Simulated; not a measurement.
# Ionising selenium step by step, Se to Se¹⁶⁺

Wanted: the ionisation ladder of selenium and its errors against NIST. The LB94 potential has no energy functional, so minus the highest eigenvalue is the estimate.

Method: Dirac Kohn-Sham, LB94 model potential, spin-unpolarised, spherical densities, finite nucleus; open shells fill j = l - 1/2 first. Code: a radial shooting solver on a logarithmic mesh, Libxc functionals.

### Step 1. The atom as given

```
element             : selenium (Z = 34)
charges             : 0 to 16
first configuration : [Ar] 3d10 4s2 4p4
last configuration  : [Ar]
```

LB94 adds a gradient term to the LDA potential that gives it a −1/r tail. It is a model potential with no energy functional, so Etot and Exc are not given.

### Step 2. Se, [Ar] 3d10 4s2 4p4

The run's settings:

```text
Z 34
configuration [Ar] 3d10 4s2 4p4
relativity Dirac
functional lda,pw
model_potential LB94
spin unpolarised
j_filling energy
nucleus finite rms 4.14 fm
c 137.035999084
```

### Step 3. Se⁺, [Ar] 3d10 4s2 4p3

Settings, as their differences from step 2:

```diff
@@ -1,3 +1,3 @@
 Z 34
-configuration [Ar] 3d10 4s2 4p4
+configuration [Ar] 3d10 4s2 4p3 5s0 4d0
 relativity Dirac
```

### Step 4. Se²⁺, [Ar] 3d10 4s2 4p2

Settings, as their differences from step 3:

```diff
@@ -1,3 +1,3 @@
 Z 34
-configuration [Ar] 3d10 4s2 4p3 5s0 4d0
+configuration [Ar] 3d10 4s2 4p2 5s0 4d0
 relativity Dirac
```

### Step 5. Se³⁺, [Ar] 3d10 4s2 4p1

Settings, as their differences from step 4:

```diff
@@ -1,3 +1,3 @@
 Z 34
-configuration [Ar] 3d10 4s2 4p2 5s0 4d0
+configuration [Ar] 3d10 4s2 4p1
 relativity Dirac
```

### Step 6. Se⁴⁺, [Ar] 3d10 4s2

Settings, as their differences from step 5:

```diff
@@ -1,3 +1,3 @@
 Z 34
-configuration [Ar] 3d10 4s2 4p1
+configuration [Ar] 3d10 4s2
 relativity Dirac
```

### Step 7. Se⁵⁺, [Ar] 3d10 4s1

Settings, as their differences from step 6:

```diff
@@ -1,3 +1,3 @@
 Z 34
-configuration [Ar] 3d10 4s2
+configuration [Ar] 3d10 4s1
 relativity Dirac
```

### Step 8. Se⁶⁺, [Ar] 3d10

Settings, as their differences from step 7:

```diff
@@ -1,3 +1,3 @@
 Z 34
-configuration [Ar] 3d10 4s1
+configuration [Ar] 3d10
 relativity Dirac
```

### Step 9. Se⁷⁺, [Ar] 3d9

Settings, as their differences from step 8:

```diff
@@ -1,3 +1,3 @@
 Z 34
-configuration [Ar] 3d10
+configuration [Ar] 3d9
 relativity Dirac
```

### Step 10. Se⁸⁺, [Ar] 3d8

Settings, as their differences from step 9:

```diff
@@ -1,3 +1,3 @@
 Z 34
-configuration [Ar] 3d9
+configuration [Ar] 3d8 4s0 4p0
 relativity Dirac
```

### Step 11. Se⁹⁺, [Ar] 3d7

Settings, as their differences from step 10:

```diff
@@ -1,3 +1,3 @@
 Z 34
-configuration [Ar] 3d8 4s0 4p0
+configuration [Ar] 3d7
 relativity Dirac
```

### Step 12. Se¹⁰⁺, [Ar] 3d6

Settings, as their differences from step 11:

```diff
@@ -1,3 +1,3 @@
 Z 34
-configuration [Ar] 3d7
+configuration [Ar] 3d6
 relativity Dirac
```

### Step 13. Se¹¹⁺, [Ar] 3d5

Settings, as their differences from step 12:

```diff
@@ -1,3 +1,3 @@
 Z 34
-configuration [Ar] 3d6
+configuration [Ar] 3d5
 relativity Dirac
```

### Step 14. Se¹²⁺, [Ar] 3d4

Settings, as their differences from step 13:

```diff
@@ -1,3 +1,3 @@
 Z 34
-configuration [Ar] 3d5
+configuration [Ar] 3d4 4s0 4p0
 relativity Dirac
```

### Step 15. Se¹³⁺, [Ar] 3d3

Settings, as their differences from step 14:

```diff
@@ -1,3 +1,3 @@
 Z 34
-configuration [Ar] 3d4 4s0 4p0
+configuration [Ar] 3d3
 relativity Dirac
```

### Step 16. Se¹⁴⁺, [Ar] 3d2

Settings, as their differences from step 15:

```diff
@@ -1,3 +1,3 @@
 Z 34
-configuration [Ar] 3d3
+configuration [Ar] 3d2
 relativity Dirac
```

### Step 17. Se¹⁵⁺, [Ar] 3d1

Settings, as their differences from step 16:

```diff
@@ -1,3 +1,3 @@
 Z 34
-configuration [Ar] 3d2
+configuration [Ar] 3d1
 relativity Dirac
```

### Step 18. Se¹⁶⁺, [Ar]

Settings, as their differences from step 17:

```diff
@@ -1,3 +1,3 @@
 Z 34
-configuration [Ar] 3d1
+configuration [Ar] 4s0 3d0
 relativity Dirac
```

Before running it: what results should come out? Wanted: for each run, species; configuration; −ε(HOMO); NIST; error.

The runs gave:

| species | configuration | −ε(HOMO) (eV) | NIST (eV) | error (%) |
| --- | --- | --- | --- | --- |
| Se | [Ar] 3d10 4s2 4p4 | 10.821 | 9.752 (exp.) | +11.0 |
| Se⁺ | [Ar] 3d10 4s2 4p3 | 20.439 | 21.20 (exp.) | -3.6 |
| Se²⁺ | [Ar] 3d10 4s2 4p2 | 31.836 | 31.70 (exp.) | +0.4 |
| Se³⁺ | [Ar] 3d10 4s2 4p1 | 43.861 | 42.947 (exp.) | +2.1 |
| Se⁴⁺ | [Ar] 3d10 4s2 | 70.568 | 68.3 (semi-emp.) | +3.3 |
| Se⁵⁺ | [Ar] 3d10 4s1 | 85.817 | 81.83 (exp.) | +4.9 |
| Se⁶⁺ | [Ar] 3d10 | 153.94 | 155.33 (exp.) | -0.9 |
| Se⁷⁺ | [Ar] 3d9 | 186.38 | 184 (theory) | +1.3 |
| Se⁸⁺ | [Ar] 3d8 | 220.77 | 219 (theory) | +0.8 |
| Se⁹⁺ | [Ar] 3d7 | 257.03 | 255 (theory) | +0.8 |
| Se¹⁰⁺ | [Ar] 3d6 | 295.11 | 291 (theory) | +1.4 |
| Se¹¹⁺ | [Ar] 3d5 | 334.95 | 343 (theory) | -2.3 |
| Se¹²⁺ | [Ar] 3d4 | 377.86 | 383 (theory) | -1.3 |
| Se¹³⁺ | [Ar] 3d3 | 421.26 | 426 (theory) | -1.1 |
| Se¹⁴⁺ | [Ar] 3d2 | 466.32 | 473 (theory) | -1.4 |
| Se¹⁵⁺ | [Ar] 3d1 | 513.01 | 517 (theory) | -0.8 |
| Se¹⁶⁺ | [Ar] | 647.14 | 651 (semi-emp.) | -0.5 |

In words: Reference values: NIST Atomic Spectra Database (exp. measured, semi-emp. semi-empirical, theory a theoretical value adopted there). The steepest step, after dividing by the final charge, comes at Se⁶⁺ in [Ar] 3d10, where the value goes from 85.817 to 153.94 eV. There the highest level belongs to another shell. The eigenvalue estimates miss the measured or semi-empirical entries by +2.1 % in the signed mean; the largest miss is +11.0 % (Se). Spin polarisation and multiplet splitting are left out.

**Sources of the measured values.**

NIST Atomic Spectra Database reports: ionisation energy of Se 9.75237 eV; ionisation energy of Se⁺ 21.196 ± 0.01 eV; ionisation energy of Se²⁺ 31.697 ± 0.019 eV; ionisation energy of Se³⁺ 42.947 eV; ionisation energy of Se⁵⁺ 81.83 ± 0.03 eV; ionisation energy of Se⁶⁺ 155.327 eV.

Time and hardware: 17 timed runs behind this took 0.05 to 2.5 s of wall time each (median 0.06 s), on one thread (processor not recorded).
